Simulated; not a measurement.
**CH₈BNSi: trial inputs and their diagnosis**

4 inputs were typed for CH₈BNSi. Each is run as it stands; the log then has to tell whether the result can be used.

The runs use an electronic-structure code, Gaussian basis; the settings change from run to run.

1 further run of the same task is left out (it didn't finish). Runs told in other sessions of the task aren't counted.

## Step 1: The relaxed structure

An earlier PBE0-D4 in a triple-zeta def2 set relaxation fixed the geometry.

12 atoms, charge 0, spin multiplicity 1.

Atoms are counted from 1 here; the program's logs count them from 0.

Bond lengths: N1–C2 1.321 Å, N1–H5 1.008 Å, N1–H6 1.006 Å, C2–B3 1.509 Å, C2–H8 1.091 Å, B3–Si4 2.057 Å, B3–H7 1.207 Å, B3–H9 1.209 Å, Si4–H10 1.489 Å, Si4–H11 1.495 Å, Si4–H12 1.494 Å. Angles: C2–N1–H5 119.4°, C2–N1–H6 122.8°, H5–N1–H6 117.5°, N1–C2–B3 126.6°, N1–C2–H8 112.5°, B3–C2–H8 120.8°, C2–B3–Si4 93.4°, C2–B3–H7 114.9°, C2–B3–H9 116.9°, Si4–B3–H7 99.7°, Si4–B3–H9 105.5°, H7–B3–H9 119.9°, B3–Si4–H10 107.9°, B3–Si4–H11 112.8°, B3–Si4–H12 114.5°, H10–Si4–H11 107.8°, H10–Si4–H12 107.2°, H11–Si4–H12 106.3°.

## Step 2: Input 1

in.yaml reads:

```yaml
crystal:
  periodic: [false, false, false]
  atoms:
    - {symbol: N, position_ang: [-1.920194, 0.098316, 0.187514]}
    - {symbol: C, position_ang: [-0.791750, 0.709438, -0.125763]}
    - {symbol: B, position_ang: [0.478369, 0.726490, 0.689743]}
    - {symbol: Si, position_ang: [1.351756, -0.775008, -0.411457]}
    - {symbol: H, position_ang: [-2.006770, -0.351698, 1.085079]}
    - {symbol: H, position_ang: [-2.675257, -0.020493, -0.466039]}
    - {symbol: H, position_ang: [1.233543, 1.633154, 0.434263]}
    - {symbol: H, position_ang: [-0.824559, 1.163767, -1.117507]}
    - {symbol: H, position_ang: [0.408226, 0.301086, 1.819511]}
    - {symbol: H, position_ang: [2.733936, -0.976509, 0.105561]}
    - {symbol: H, position_ang: [0.626066, -2.076576, -0.293942]}
    - {symbol: H, position_ang: [1.463635, -0.487066, -1.872864]}
basis:
  gaussian: {orbitals: aug-cc-pVDZ, final_grid: {core_spheres: 1, valence_spheres: 1, degree: 1}}
magnetization: {spin_polarized: true, initial_magnetization: 2}
hamiltonian: {xc: {name: r2SCAN}}
scf: {lower_state_search: off}
```

Run with:

```console
> dft run in.yaml --threads 2 --pin off --events-out ev --progress --plain --max-ram 4352MiB
```

The program printed:

```text
Functional definition: r2SCAN
  name "r2SCAN"
  cite "Furness, Kaplan, Ning, Perdew & Sun, J. Phys. Chem. Lett. 11, 8208 (2020) doi:10.1021/acs.jpclett.0c02405"
  cite "Furness, Kaplan, Ning, Perdew & Sun, J. Phys. Chem. Lett. 11, 9248 (2020) doi:10.1021/acs.jpclett.0c03077"
  parent r2scan
  parameter k0 = 0.174
  parameter k1 = 0.065
  parameter a1 = 4.9479
  exchange = r2scan_x(k0 = k0, k1 = k1, a1 = a1)
  correlation = r2scan_c
these checks for a lower state are left out or cut short: stability, starts, cluster_reference, orbital_swaps, neighbouring_geometries, increment
1516 factors; their error is unknown
mean field evaluation 1: about -11193.5612 eV, gradient 4.6e1 eV
mean field evaluation 2: about -11157.7191 eV, gradient 8.5e1 eV
mean field evaluation 4: about -11204.4057 eV, gradient 8.7e0 eV
mean field evaluation 8: about -11161.1169 eV, gradient 6.5e1 eV
mean field evaluation 16: about -11228.5858 eV, gradient 2.3e1 eV
a density is far from that of the atoms, so the factors are made again for it
2018 factors; integrals over basis functions are off by at most 1.9e-4 eV
mean field evaluation 32: about -11181.2893 eV, gradient 3.6e1 eV
mean field -11246.59667881 eV, -413.3048047293 hartree, gradient 2.2e-6 eV, S^2 3.671071; 0 other end points of the search recorded, 0 dependent functions left out
reference -11246.59671302 eV, -413.3048059864 hartree; 21, 19 occupied and 147, 149 virtual orbitals, 2018 factors
Total energy: -11246.59671302 eV, -413.3048059864 hartree
Checks for a lower state left out: stability, starts, cluster_reference, orbital_swaps, neighbouring_geometries, increment
```

Run time: 24 s. Hardware: 2 threads of Arm Neoverse V1, shared host.

Diagnosis: It ended without an error, which proves nothing about the input. The integration grid is far too coarse. It also asks for charge 0 and multiplicity 3, another species or state than the molecule above. Its energy carries the error of the grid. To mend it, drop final_grid and take the default grid, and set charge and spin to those of the species named.

## Step 3: Input 2

in.yaml reads:

```yaml
crystal:
  periodic: [false, false, false]
  atoms:
    - {symbol: N, position_ang: [-1.920194, 0.098316, 0.187514]}
    - {symbol: C, position_ang: [-0.791750, 0.709438, -0.125763]}
    - {symbol: B, position_ang: [0.478369, 0.726490, 0.689743]}
    - {symbol: Si, position_ang: [1.351756, -0.775008, -0.411457]}
    - {symbol: H, position_ang: [-2.006770, -0.351698, 1.085079]}
    - {symbol: H, position_ang: [-2.675257, -0.020493, -0.466039]}
    - {symbol: H, position_ang: [1.233543, 1.633154, 0.434263]}
    - {symbol: H, position_ang: [-0.824559, 1.163767, -1.117507]}
    - {symbol: H, position_ang: [0.408226, 0.301086, 1.819511]}
    - {symbol: H, position_ang: [2.733936, -0.976509, 0.105561]}
    - {symbol: H, position_ang: [0.626066, -2.076576, -0.293942]}
    - {symbol: H, position_ang: [1.463635, -0.487066, -1.872864]}
basis:
  gaussian: {orbitals: def2-TZVP}
hamiltonian: {xc: {name: HF}}
correlation: {method: mp2, frozen_orbitals: {N: 0}}
scf: {lower_state_search: off}
output: {forces: true}
```

The command is unchanged.

The program printed:

```text
Functional definition: HF
  name "HF"
  cite "Fock, Z. Phys. 61, 126 (1930) doi:10.1007/BF01340294"
  parent pbe
  exchange = exact_x
  correlation = 0
these checks for a lower state are left out or cut short: starts, cluster_reference, orbital_swaps, neighbouring_geometries, increment
Error: "frozen_orbitals" has no count for C
```

Wall time 0.05 s (2 threads of Arm Neoverse V1, shared host).

Diagnosis: Refused before any calculation. Frozen orbitals are typed for one element alone, and the program wants a count for each. Fix: leave frozen_orbitals out, or give every element a count that its core really has.

## Step 4: Input 3

in.yaml reads:

```yaml
crystal:
  periodic: [false, false, false]
  atoms:
    - {symbol: N, position_ang: [-1.914761, 0.099236, 0.217601]}
    - {symbol: C, position_ang: [-0.819414, 0.751337, -0.144533]}
    - {symbol: B, position_ang: [0.485705, 0.741823, 0.667857]}
    - {symbol: Si, position_ang: [1.317644, -0.816055, -0.443811]}
    - {symbol: H, position_ang: [-1.984120, -0.388209, 1.087637]}
    - {symbol: H, position_ang: [-2.707164, -0.029680, -0.442915]}
    - {symbol: H, position_ang: [1.220614, 1.646155, 0.425621]}
    - {symbol: H, position_ang: [-0.799397, 1.167369, -1.071789]}
    - {symbol: H, position_ang: [0.389475, 0.309069, 1.814275]}
    - {symbol: H, position_ang: [2.740920, -1.011619, 0.108971]}
    - {symbol: H, position_ang: [0.668554, -2.111461, -0.212964]}
    - {symbol: H, position_ang: [1.482821, -0.487108, -1.868315]}
basis:
  gaussian: {orbitals: def2-mTZVP, final_grid: {core_spheres: 1, valence_spheres: 1, degree: 3}}
hamiltonian: {xc: {name: r2SCAN}}
output: {forces: true}
```

Launched as before.

The program printed:

```text
Functional definition: r2SCAN
  name "r2SCAN"
  cite "Furness, Kaplan, Ning, Perdew & Sun, J. Phys. Chem. Lett. 11, 8208 (2020) doi:10.1021/acs.jpclett.0c02405"
  cite "Furness, Kaplan, Ning, Perdew & Sun, J. Phys. Chem. Lett. 11, 9248 (2020) doi:10.1021/acs.jpclett.0c03077"
  parent r2scan
  parameter k0 = 0.174
  parameter k1 = 0.065
  parameter a1 = 4.9479
  exchange = r2scan_x(k0 = k0, k1 = k1, a1 = a1)
  correlation = r2scan_c
1062 factors; their error is unknown
mean field evaluation 1: about -11200.3160 eV, gradient 5.8e1 eV
mean field evaluation 2: about -11193.7792 eV, gradient 7.5e1 eV
mean field evaluation 4: about -11208.2108 eV, gradient 7.8e0 eV
mean field evaluation 8: about -11167.2539 eV, gradient 1.7e2 eV
mean field evaluation 16: about -11216.1087 eV, gradient 2.6e1 eV
mean field -11220.98365346 eV, -412.3635434089 hartree, gradient 7.5e-5 eV, S^2 0.000000; 0 other end points of the search recorded, 0 dependent functions left out
the calculation of the forces begins
reference -11220.98373970 eV, -412.3635465782 hartree; 20, 20 occupied and 83, 83 virtual orbitals, 1062 factors
Total energy: -11220.98373970 eV, -412.3635465782 hartree
Atom 0 at    -1.914761     0.099236     0.217601 Å, force     7.948094     8.129586    -0.351486 eV/Å
Atom 1 at    -0.819414     0.751337    -0.144533 Å, force    -6.025644   -13.199772    20.152720 eV/Å
Atom 2 at     0.485705     0.741823     0.667857 Å, force    -4.699649    -7.170586    -4.067568 eV/Å
Atom 3 at     1.317644    -0.816055    -0.443811 Å, force    -6.152999     8.313664    -6.921574 eV/Å
Atom 4 at    -1.984120    -0.388209     1.087637 Å, force     2.207681     6.203922   -10.942992 eV/Å
Atom 5 at    -2.707164    -0.029680    -0.442915 Å, force     2.550833    -1.622557     1.181081 eV/Å
Atom 6 at     1.220614     1.646155     0.425621 Å, force    -0.673085     2.314086     3.396040 eV/Å
Atom 7 at    -0.799397     1.167369    -1.071789 Å, force     1.202693     3.577853    -1.549402 eV/Å
Atom 8 at     0.389475     0.309069     1.814275 Å, force    -0.528247    -0.533138    -4.357117 eV/Å
Atom 9 at     2.740920    -1.011619     0.108971 Å, force    -0.582711     0.064265     4.982243 eV/Å
Atom 10 at     0.668554    -2.111461    -0.212964 Å, force     1.964356    -7.802848    14.033042 eV/Å
Atom 11 at     1.482821    -0.487108    -1.868315 Å, force     2.788678     1.725525   -15.554988 eV/Å
Dipole moment:    -0.917039    -0.036714    -0.015293 e Å
```

Run time: 2.3 s. Hardware: 2 threads of Arm Neoverse V1, shared host.

What is wrong: It ended without an error, which proves nothing about the input. The integration grid is far too coarse. Its coordinates are also moved off the relaxed structure (shortest distance 1.00 Å, against 1.01 Å), and have to be restored too. Its energy carries the error of the grid. To mend it, drop final_grid and take the default grid.

## Step 5: Input 4

in.yaml reads:

```yaml
crystal:
  periodic: [false, false, false]
  atoms:
    - {symbol: N, position_ang: [-1.920194, 0.098316, 0.187514]}
    - {symbol: C, position_ang: [-0.791750, 0.709438, -0.125763]}
    - {symbol: B, position_ang: [0.478369, 0.726490, 0.689743]}
    - {symbol: Si, position_ang: [1.351756, -0.775008, -0.411457]}
    - {symbol: H, position_ang: [-2.006770, -0.351698, 1.085079]}
    - {symbol: H, position_ang: [-2.675257, -0.020493, -0.466039]}
    - {symbol: H, position_ang: [1.233543, 1.633154, 0.434263]}
    - {symbol: H, position_ang: [-0.824559, 1.163767, -1.117507]}
    - {symbol: H, position_ang: [0.408226, 0.301086, 1.819511]}
    - {symbol: H, position_ang: [2.733936, -0.976509, 0.105561]}
    - {symbol: H, position_ang: [0.626066, -2.076576, -0.293942]}
    - {symbol: H, position_ang: [1.463635, -0.487066, -1.872864]}
basis:
  gaussian: {orbitals: "6-31G*"}
hamiltonian: {xc: {name: r2SCAN}}
correlation: {method: rpa}
md: {timestep: 1 fs, n_steps: 50, ensemble: nvt_langevin, temperature: 700, initial_velocities: maxwell_boltzmann, friction: 0.01, seed: 603}
```

The command is unchanged.

The program printed:

```text
Error: forces are implemented only for Hartree–Fock and Kohn–Sham states of molecules, for MP2, coupled cluster and FCI on these and for active spaces without a correction or with SC-NEVPT2: ask for no forces
```

It took 0.05 s on 2 threads of Arm Neoverse V1, shared host.

Diagnosis: Refused before any calculation. The last message tells what the program can't do with this input.

## Step 6: Summary

```tsv
input	level	ended	cause	time
1	r2SCAN/aug-cc-pVDZ	converged	the integration grid is far too coarse	24 s
2	MP2/def2-TZVP	refused	frozen orbitals are typed for one element alone, and the program wants a count for each	0.05 s
3	r2SCAN/def2-mTZVP	converged	the integration grid is far too coarse	2.3 s
4	RPA/6-31G*	refused	see the message	0.05 s
```

2 converged, 2 refused. A refusal costs next to no computing time. The dangerous case is the input that converges on a wrong geometry, charge, spin, basis or grid: often only a look at the input shows it.
